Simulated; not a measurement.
# MgO (Fm-3m): zero-pressure volume and bulk modulus with BLYP

Aim: take the cell of MgO (Fm-3m) to zero pressure with BLYP, then fit an equation of state.

The COD cell was measured well above room temperature, so it is larger than a cold one.

Program: an electronic-structure code. Level of theory: DFT BLYP, scalar-relativistic, plane waves, PAW. These are calculated values, not measurements.

**Measured values to compare with.**

“Disentangling orbital and spin exchange interactions for Co^2+ on a rocksalt lattice”, 2018, arxiv:1807.05012 reports, for a powder of MgO at 300 K: lattice constant a 4.2118 ± 0.0001 Å.

The runs below are set against these values where they give the same quantity.

### Step 1. The structure to begin with

It takes space group Fm-3m (No. 225, cubic). The conventional cell has a = 4.270 Å, b = 4.270 Å, c = 4.270 Å, α = 90.00°, β = 90.00°, γ = 90.00°. Mg (site symmetry m-3m) is surrounded by 6 O at 2.14 Å. O (site symmetry m-3m) is surrounded by 6 Mg at 2.14 Å.

As a file:

```
CELL_PARAMETERS angstrom
0.00000 2.13515 2.13515
2.13515 0.00000 2.13515
2.13515 2.13515 0.00000
ATOMIC_POSITIONS crystal
Mg 0.00000 0.00000 0.00000
O 0.50000 0.50000 0.50000
```

An earlier run on this cell at PBE gave -1.69 GPa at 9.734 Å³/atom (10×10×10 mesh), gap on the mesh 4.35 eV.

### Step 2. At the given cell

File input.yaml:

```yaml
crystal:
  lattice:
    - [0.0, 2.135149143, 2.135149143]
    - [2.135149143, 0.0, 2.135149143]
    - [2.135149143, 2.135149143, 0.0]
  atoms:
    - { symbol: Mg, position: [0.0, 0.0, 0.0] }
    - { symbol: O, position: [0.5, 0.5, 0.5] }
basis:
  ecutwfc: 420
  ecutrho_ratio: 4
kpoints:
  mp_grid: { grid: [10, 10, 10] }
hamiltonian:
  xc: blyp
scf:
  occupations: { method: gaussian, width: 0.05 }
output:
  forces: true
  stress: true
  eigenvalues: true
```

On the command line:

```bash
dft run input.yaml --threads 4 --pin off --max-ram 8192MiB --backend cpu --events-out ev --progress --plain --runs-dir out
```

The log of the run (excerpt; [...] marks lines left out):

```text
Warning: RAYON_NUM_THREADS=4 ignored (pool sized by the plan → 4); use --threads N
[...]
Pseudopotentials: kind: paw
Pseudopotential: Mg, paw, valence charge 10, recommended cutoff 420 eV (normal), Mg.paw
Pseudopotential: O, paw, valence charge 6, recommended cutoff 420 eV (normal), O.paw
Functional definition: BLYP
[...]
Crystal: 2 atoms, lattice volume = 19.468 Å³
Basis set: ecut = 420 eV, 339 PW (Γ), exchange–correlation on 48×48×48 points (8 copies of the dense FFT grid, shifted against one another)
Bands: 12, of which v1, the nominal top of the filled ones, is band 8 counted from 1 (7 counted from 0)
Symmetry: 48 space group operations
Space group: Fm-3m (ITA 225), of the structure as read, at distance tolerance 2.7e-5 Å
k-points: 47 of 1000
[...]
SCF iter   1: F=—  HF=-2499.430689 eV  |F-HF|=—  |Δ(HF+E_count)|=         —  Δρ=1.95e-2  dr2=5.38e-2  ethr=1.77e-3  ⟨swp⟩=5.7  Hψ=3279  notcnv=0
[...]
SCF iter   6: F=-2499.416311 eV  HF=-2499.416311 eV  |F-HF|=1.01e-9  |Δ(HF+E_count)|=   1.76e-8  Δρ=1.81e-6  dr2=2.45e-10  ethr=1.51e-10  ⟨swp⟩=2.0  Hψ=2024  notcnv=0
[...]
SCF converged after 6 iterations
Free energy (F): -2499.416311 eV
[...]
E sigma→0 (E₀):  -2499.416311 eV
Fermi energy:    10.255060 eV
[...]
--- Forces (eV/Å), atoms counted from 1 ---
  atom   1  Mg    -0.00000000     0.00000000     0.00000000
  atom   2  O      0.00000000    -0.00000000    -0.00000000
[...]
--- Stress (GPa, compression-positive) ---
        0.308458       0.000000       0.000000
       -0.000000       0.308458       0.000000
        0.000000       0.000000       0.308458
  P = ⅓ Tr σ = 0.3085 GPa (3.085 kbar)
--- Band table (eV; the first three rows and the last of 47) ---
  k-point 0: bands = ["-64.7149", "-31.6274", "-31.6274", "-31.6274", "-9.0010", "7.9433", "7.9433", "7.9433", "12.5662", "23.6653", "23.6653", "23.6653"]
[...]
```

Run time: 0.43 s. Hardware: 4 threads of Arm Neoverse V1, shared host; peak memory 0.26 GiB.

Result: volume 9.734 Å³/atom, pressure 0.31 GPa, gap on the mesh 4.62 eV.

### Step 3. Stepping to 9.773 Å³/atom

input.yaml: that of step 2 with these lines changed.

```diff
@@ -2,5 +2,5 @@
   lattice:
-    - [0.0, 2.135149143, 2.135149143]
-    - [2.135149143, 0.0, 2.135149143]
-    - [2.135149143, 2.135149143, 0.0]
+    - [0.0, 2.1379922211, 2.1379922211]
+    - [2.1379922211, 0.0, 2.1379922211]
+    - [2.1379922211, 2.1379922211, 0.0]
   atoms:
```

On the command line:

```bash
dft run input.yaml --threads 4 --pin off --max-ram 8192MiB --backend cpu --events-out ev --progress --plain --runs-dir out
```

The log of the run (excerpt; [...] marks lines left out):

```text
Warning: RAYON_NUM_THREADS=4 ignored (pool sized by the plan → 4); use --threads N
[...]
[... 4 set-up lines as earlier in the session ...]
[...]
Crystal: 2 atoms, lattice volume = 19.546 Å³
Basis set: ecut = 420 eV, 387 PW (Γ), exchange–correlation on 48×48×48 points (8 copies of the dense FFT grid, shifted against one another)
Bands: 12, of which v1, the nominal top of the filled ones, is band 8 counted from 1 (7 counted from 0)
[... 2 set-up lines as earlier in the session ...]
k-points: 47 of 1000
[...]
SCF iter   1: F=—  HF=-2499.430811 eV  |F-HF|=—  |Δ(HF+E_count)|=         —  Δρ=1.95e-2  dr2=5.40e-2  ethr=1.77e-3  ⟨swp⟩=5.7  Hψ=3273  notcnv=0
[...]
SCF iter   6: F=-2499.416413 eV  HF=-2499.416413 eV  |F-HF|=1.05e-9  |Δ(HF+E_count)|=   1.85e-8  Δρ=1.83e-6  dr2=2.51e-10  ethr=1.44e-10  ⟨swp⟩=2.0  Hψ=2023  notcnv=0
[...]
SCF converged after 6 iterations
Free energy (F): -2499.416413 eV
[...]
E sigma→0 (E₀):  -2499.416413 eV
Fermi energy:    10.187639 eV
[...]
--- Forces (eV/Å), atoms counted from 1 ---
  atom   1  Mg    -0.00000000     0.00000000    -0.00000000
  atom   2  O      0.00000000    -0.00000000    -0.00000000
[...]
--- Stress (GPa, compression-positive) ---
       -0.272300      -0.000000      -0.000000
       -0.000000      -0.272300      -0.000000
       -0.000000       0.000000      -0.272300
  P = ⅓ Tr σ = -0.2723 GPa (-2.723 kbar)
--- Band table (eV; the first three rows and the last of 47) ---
  k-point 0: bands = ["-64.7770", "-31.6899", "-31.6899", "-31.6899", "-9.0295", "7.8935", "7.8935", "7.8935", "12.4811", "23.5944", "23.5944", "23.5944"]
[...]
```

Wall time 0.44 s (4 threads of Arm Neoverse V1, shared host); peak memory 0.26 GiB.

Read off: volume 9.773 Å³/atom, pressure -0.27 GPa, gap on the mesh 4.59 eV.

### Step 4. Stepping to 9.754 Å³/atom

input.yaml: that of step 3 with these lines changed.

```diff
@@ -2,5 +2,5 @@
   lattice:
-    - [0.0, 2.1379922211, 2.1379922211]
-    - [2.1379922211, 0.0, 2.1379922211]
-    - [2.1379922211, 2.1379922211, 0.0]
+    - [0.0, 2.1366523555, 2.1366523555]
+    - [2.1366523555, 0.0, 2.1366523555]
+    - [2.1366523555, 2.1366523555, 0.0]
   atoms:
```

On the command line:

```bash
dft run input.yaml --threads 4 --pin off --max-ram 8192MiB --backend cpu --events-out ev --progress --plain --runs-dir out
```

The log of the run (excerpt; [...] marks lines left out):

```text
Warning: RAYON_NUM_THREADS=4 ignored (pool sized by the plan → 4); use --threads N
[...]
[... 4 set-up lines as earlier in the session ...]
[...]
Crystal: 2 atoms, lattice volume = 19.509 Å³
Basis set: ecut = 420 eV, 339 PW (Γ), exchange–correlation on 48×48×48 points (8 copies of the dense FFT grid, shifted against one another)
Bands: 12, of which v1, the nominal top of the filled ones, is band 8 counted from 1 (7 counted from 0)
[... 2 set-up lines as earlier in the session ...]
k-points: 47 of 1000
[...]
SCF iter   1: F=—  HF=-2499.430993 eV  |F-HF|=—  |Δ(HF+E_count)|=         —  Δρ=1.95e-2  dr2=5.39e-2  ethr=1.77e-3  ⟨swp⟩=5.7  Hψ=3278  notcnv=0
[...]
SCF iter   6: F=-2499.416550 eV  HF=-2499.416550 eV  |F-HF|=1.01e-9  |Δ(HF+E_count)|=   1.75e-8  Δρ=1.81e-6  dr2=2.45e-10  ethr=1.55e-10  ⟨swp⟩=2.0  Hψ=2022  notcnv=0
[...]
SCF converged after 6 iterations
Free energy (F): -2499.416550 eV
[...]
E sigma→0 (E₀):  -2499.416550 eV
Fermi energy:    10.220075 eV
[...]
--- Forces (eV/Å), atoms counted from 1 ---
  atom   1  Mg    -0.00000000    -0.00000000    -0.00000000
  atom   2  O      0.00000000    -0.00000000    -0.00000000
[...]
--- Stress (GPa, compression-positive) ---
        0.002349       0.000000      -0.000000
       -0.000000       0.002349       0.000000
        0.000000       0.000000       0.002349
  P = ⅓ Tr σ = 0.0023 GPa (0.023 kbar)
--- Band table (eV; the first three rows and the last of 47) ---
  k-point 0: bands = ["-64.7478", "-31.6605", "-31.6605", "-31.6605", "-9.0160", "7.9183", "7.9183", "7.9183", "12.5213", "23.6278", "23.6278", "23.6278"]
[...]
```

It took 0.44 s on 4 threads of Arm Neoverse V1, shared host; peak memory 0.26 GiB.

This gives: volume 9.754 Å³/atom, pressure 0.00 GPa, gap on the mesh 4.60 eV.

### Step 5. Volume × 0.98 of the new zero

input.yaml: that of step 4 with these lines changed.

```diff
@@ -2,5 +2,5 @@
   lattice:
-    - [0.0, 2.1366523555, 2.1366523555]
-    - [2.1366523555, 0.0, 2.1366523555]
-    - [2.1366523555, 2.1366523555, 0.0]
+    - [0.0, 2.1223119747, 2.1223119747]
+    - [2.1223119747, 0.0, 2.1223119747]
+    - [2.1223119747, 2.1223119747, 0.0]
   atoms:
```

On the command line:

```bash
dft run input.yaml --threads 4 --pin off --max-ram 8192MiB --backend cpu --events-out ev --progress --plain --runs-dir out
```

The log of the run (excerpt; [...] marks lines left out):

```text
Warning: RAYON_NUM_THREADS=4 ignored (pool sized by the plan → 4); use --threads N
[...]
[... 4 set-up lines as earlier in the session ...]
[...]
Crystal: 2 atoms, lattice volume = 19.119 Å³
Basis set: ecut = 420 eV, 339 PW (Γ), exchange–correlation on 48×48×48 points (8 copies of the dense FFT grid, shifted against one another)
Bands: 12, of which v1, the nominal top of the filled ones, is band 8 counted from 1 (7 counted from 0)
[... 2 set-up lines as earlier in the session ...]
k-points: 47 of 1000
[...]
SCF iter   1: F=—  HF=-2499.426834 eV  |F-HF|=—  |Δ(HF+E_count)|=         —  Δρ=1.94e-2  dr2=5.20e-2  ethr=1.77e-3  ⟨swp⟩=5.7  Hψ=3283  notcnv=0
[...]
SCF iter   6: F=-2499.412664 eV  HF=-2499.412664 eV  |F-HF|=9.08e-10  |Δ(HF+E_count)|=   1.87e-8  Δρ=1.72e-6  dr2=2.16e-10  ethr=8.08e-11  ⟨swp⟩=2.0  Hψ=1942  notcnv=0
[...]
SCF converged after 6 iterations
Free energy (F): -2499.412664 eV
[...]
E sigma→0 (E₀):  -2499.412664 eV
Fermi energy:    10.558698 eV
[...]
--- Forces (eV/Å), atoms counted from 1 ---
  atom   1  Mg    -0.00000000     0.00000000    -0.00000000
  atom   2  O      0.00000000    -0.00000000    -0.00000000
[...]
--- Stress (GPa, compression-positive) ---
        3.064779       0.000000       0.000000
       -0.000000       3.064779      -0.000000
        0.000000      -0.000000       3.064779
  P = ⅓ Tr σ = 3.0648 GPa (30.648 kbar)
--- Band table (eV; the first three rows and the last of 47) ---
  k-point 0: bands = ["-64.4319", "-31.3421", "-31.3421", "-31.3421", "-8.8706", "8.1608", "8.1608", "8.1608", "12.9560", "23.9884", "23.9884", "23.9884"]
[...]
```

Run time: 0.44 s. Hardware: 4 threads of Arm Neoverse V1, shared host; peak memory 0.26 GiB.

In short: volume 9.559 Å³/atom, pressure 3.06 GPa, mesh gap 4.80 eV.

### Step 6. Volume × 1.02 of the new zero

input.yaml: that of step 5 with these lines changed.

```diff
@@ -2,5 +2,5 @@
   lattice:
-    - [0.0, 2.1223119747, 2.1223119747]
-    - [2.1223119747, 0.0, 2.1223119747]
-    - [2.1223119747, 2.1223119747, 0.0]
+    - [0.0, 2.1508027835, 2.1508027835]
+    - [2.1508027835, 0.0, 2.1508027835]
+    - [2.1508027835, 2.1508027835, 0.0]
   atoms:
```

On the command line:

```bash
dft run input.yaml --threads 4 --pin off --max-ram 8192MiB --backend cpu --events-out ev --progress --plain --runs-dir out
```

The log of the run (excerpt; [...] marks lines left out):

```text
Warning: RAYON_NUM_THREADS=4 ignored (pool sized by the plan → 4); use --threads N
[...]
[... 4 set-up lines as earlier in the session ...]
[...]
Crystal: 2 atoms, lattice volume = 19.899 Å³
Basis set: ecut = 420 eV, 387 PW (Γ), exchange–correlation on 48×48×48 points (8 copies of the dense FFT grid, shifted against one another)
Bands: 12, of which v1, the nominal top of the filled ones, is band 8 counted from 1 (7 counted from 0)
[... 2 set-up lines as earlier in the session ...]
k-points: 47 of 1000
[...]
SCF iter   1: F=—  HF=-2499.427503 eV  |F-HF|=—  |Δ(HF+E_count)|=         —  Δρ=1.95e-2  dr2=5.54e-2  ethr=1.77e-3  ⟨swp⟩=5.7  Hψ=3267  notcnv=0
[...]
SCF iter   6: F=-2499.412898 eV  HF=-2499.412898 eV  |F-HF|=1.09e-9  |Δ(HF+E_count)|=   1.88e-8  Δρ=1.87e-6  dr2=2.65e-10  ethr=2.05e-10  ⟨swp⟩=2.0  Hψ=2013  notcnv=0
[...]
SCF converged after 6 iterations
Free energy (F): -2499.412898 eV
[...]
E sigma→0 (E₀):  -2499.412898 eV
Fermi energy:    9.893946 eV
[...]
--- Forces (eV/Å), atoms counted from 1 ---
  atom   1  Mg    -0.00000000     0.00000000     0.00000000
  atom   2  O      0.00000000    -0.00000000    -0.00000000
[...]
--- Stress (GPa, compression-positive) ---
       -2.768215      -0.000000       0.000000
       -0.000000      -2.768215      -0.000000
        0.000000      -0.000000      -2.768215
  P = ⅓ Tr σ = -2.7682 GPa (-27.682 kbar)
--- Band table (eV; the first three rows and the last of 47) ---
  k-point 0: bands = ["-65.0537", "-31.9687", "-31.9687", "-31.9687", "-9.1561", "7.6827", "7.6827", "7.6827", "12.1046", "23.2793", "23.2793", "23.2793"]
[...]
```

It took 0.44 s on 4 threads of Arm Neoverse V1, shared host; peak memory 0.26 GiB.

This gives: volume 9.950 Å³/atom, pressure -2.77 GPa, mesh gap 4.42 eV.

### Step 7. Volume × 0.96 of the new zero

input.yaml: that of step 6 with these lines changed.

```diff
@@ -2,5 +2,5 @@
   lattice:
-    - [0.0, 2.1508027835, 2.1508027835]
-    - [2.1508027835, 0.0, 2.1508027835]
-    - [2.1508027835, 2.1508027835, 0.0]
+    - [0.0, 2.1077751351, 2.1077751351]
+    - [2.1077751351, 0.0, 2.1077751351]
+    - [2.1077751351, 2.1077751351, 0.0]
   atoms:
```

On the command line:

```bash
dft run input.yaml --threads 4 --pin off --max-ram 8192MiB --backend cpu --events-out ev --progress --plain --runs-dir out
```

The log of the run (excerpt; [...] marks lines left out):

```text
Warning: RAYON_NUM_THREADS=4 ignored (pool sized by the plan → 4); use --threads N
[...]
[... 4 set-up lines as earlier in the session ...]
[...]
Crystal: 2 atoms, lattice volume = 18.728 Å³
Basis set: ecut = 420 eV, 339 PW (Γ), exchange–correlation on 40×40×40 points (8 copies of the dense FFT grid, shifted against one another)
Bands: 12, of which v1, the nominal top of the filled ones, is band 8 counted from 1 (7 counted from 0)
[... 2 set-up lines as earlier in the session ...]
k-points: 47 of 1000
[...]
SCF iter   1: F=—  HF=-2499.415097 eV  |F-HF|=—  |Δ(HF+E_count)|=         —  Δρ=1.94e-2  dr2=5.02e-2  ethr=1.77e-3  ⟨swp⟩=5.7  Hψ=3310  notcnv=0
[...]
SCF iter   6: F=-2499.401121 eV  HF=-2499.401121 eV  |F-HF|=7.12e-10  |Δ(HF+E_count)|=   1.55e-8  Δρ=1.55e-6  dr2=1.51e-10  ethr=5.95e-11  ⟨swp⟩=2.0  Hψ=1974  notcnv=0
[...]
SCF converged after 6 iterations
Free energy (F): -2499.401121 eV
[...]
E sigma→0 (E₀):  -2499.401121 eV
Fermi energy:    10.912391 eV
[...]
--- Forces (eV/Å), atoms counted from 1 ---
  atom   1  Mg    -0.00000000     0.00000000    -0.00000000
  atom   2  O      0.00000000     0.00000000     0.00000000
[...]
--- Stress (GPa, compression-positive) ---
        6.455818      -0.000000      -0.000000
        0.000000       6.455818      -0.000000
        0.000000      -0.000000       6.455818
  P = ⅓ Tr σ = 6.4558 GPa (64.558 kbar)
--- Band table (eV; the first three rows and the last of 47) ---
  k-point 0: bands = ["-64.1055", "-31.0131", "-31.0131", "-31.0131", "-8.7193", "8.4139", "8.4139", "8.4139", "13.4103", "24.3616", "24.3616", "24.3616"]
[...]
```

It took 0.42 s on 4 threads of Arm Neoverse V1, shared host; peak memory 0.26 GiB.

This gives: volume 9.364 Å³/atom, pressure 6.46 GPa, gap on the mesh 5.00 eV.

### Step 8. Volume × 1.04 of the new zero

input.yaml: that of step 7 with these lines changed.

```diff
@@ -2,5 +2,5 @@
   lattice:
-    - [0.0, 2.1077751351, 2.1077751351]
-    - [2.1077751351, 0.0, 2.1077751351]
-    - [2.1077751351, 2.1077751351, 0.0]
+    - [0.0, 2.1647694267, 2.1647694267]
+    - [2.1647694267, 0.0, 2.1647694267]
+    - [2.1647694267, 2.1647694267, 0.0]
   atoms:
```

On the command line:

```bash
dft run input.yaml --threads 4 --pin off --max-ram 8192MiB --backend cpu --events-out ev --progress --plain --runs-dir out
```

The log of the run (excerpt; [...] marks lines left out):

```text
Warning: RAYON_NUM_THREADS=4 ignored (pool sized by the plan → 4); use --threads N
[...]
[... 4 set-up lines as earlier in the session ...]
[...]
Crystal: 2 atoms, lattice volume = 20.289 Å³
Basis set: ecut = 420 eV, 411 PW (Γ), exchange–correlation on 48×48×48 points (8 copies of the dense FFT grid, shifted against one another)
Bands: 12, of which v1, the nominal top of the filled ones, is band 8 counted from 1 (7 counted from 0)
[... 2 set-up lines as earlier in the session ...]
k-points: 47 of 1000
[...]
SCF iter   1: F=—  HF=-2499.417811 eV  |F-HF|=—  |Δ(HF+E_count)|=         —  Δρ=1.95e-2  dr2=5.73e-2  ethr=1.77e-3  ⟨swp⟩=5.7  Hψ=3296  notcnv=0
[...]
SCF iter   6: F=-2499.403030 eV  HF=-2499.403030 eV  |F-HF|=1.21e-9  |Δ(HF+E_count)|=   1.22e-8  Δρ=2.07e-6  dr2=3.77e-10  ethr=4.17e-10  ⟨swp⟩=2.0  Hψ=1923  notcnv=0
[...]
SCF converged after 6 iterations
Free energy (F): -2499.403030 eV
[...]
E sigma→0 (E₀):  -2499.403030 eV
Fermi energy:    9.581698 eV
[...]
--- Forces (eV/Å), atoms counted from 1 ---
  atom   1  Mg    -0.00000000    -0.00000000    -0.00000000
  atom   2  O      0.00000000    -0.00000000    -0.00000000
[...]
--- Stress (GPa, compression-positive) ---
       -5.266273      -0.000000       0.000000
        0.000000      -5.266273      -0.000000
        0.000000      -0.000000      -5.266273
  P = ⅓ Tr σ = -5.2663 GPa (-52.663 kbar)
--- Band table (eV; the first three rows and the last of 47) ---
  k-point 0: bands = ["-65.3503", "-32.2673", "-32.2673", "-32.2673", "-9.2910", "7.4576", "7.4576", "7.4576", "11.7051", "22.9420", "22.9420", "22.9420"]
[...]
```

Run time: 0.48 s. Hardware: 4 threads of Arm Neoverse V1, shared host; peak memory 0.26 GiB.

Read off: volume 10.145 Å³/atom, pressure -5.27 GPa, gap on the mesh 4.25 eV.

### Step 9. Energy and pressure against volume

Energies have the smearing extrapolated to zero and count from the lowest point.

```tsv
volume (Å³/atom)	energy (meV/atom)	pressure (GPa)
9.364	7.71	6.46
9.559	1.94	3.06
9.754	0.00	0.00
9.950	1.83	-2.77
10.145	6.76	-5.27
```

volume (Å³/atom), energy (meV/atom) and a bar:
```
     9.36        7.7 ##############################
     9.56        1.9 ########
     9.75        0.0 
     9.95        1.8 #######
    10.14        6.8 ##########################
```

### Step 10. What came out

| quantity | value |
| --- | --- |
| V0 | 9.754 Å³/atom |
| B0 | 147 GPa |
| gap on the mesh | 4.60 eV |
| time in all | 3.1 s |

**Reading.** BLYP puts the minimum at 9.75 Å³/atom, +0.2 % from the cell given, which stood at -1.7 GPa under PBE, with a bulk modulus of 147 GPa. A measured lattice constant a of MgO is 4.2118 Å (300 K; powder; “Disentangling orbital and spin exchange interactions for Co^2+ on a rocksalt lattice”, 2018, arxiv:1807.05012); the calculated 4.273 Å misses it by +1.5 %. 4 values of this kind are on record (4.2118 to 4.21322 Å); this one was drawn at random among those near their median, those with a stated uncertainty first. The calculation is for 0 K without zero-point motion. The PAW datasets were made for PBE.
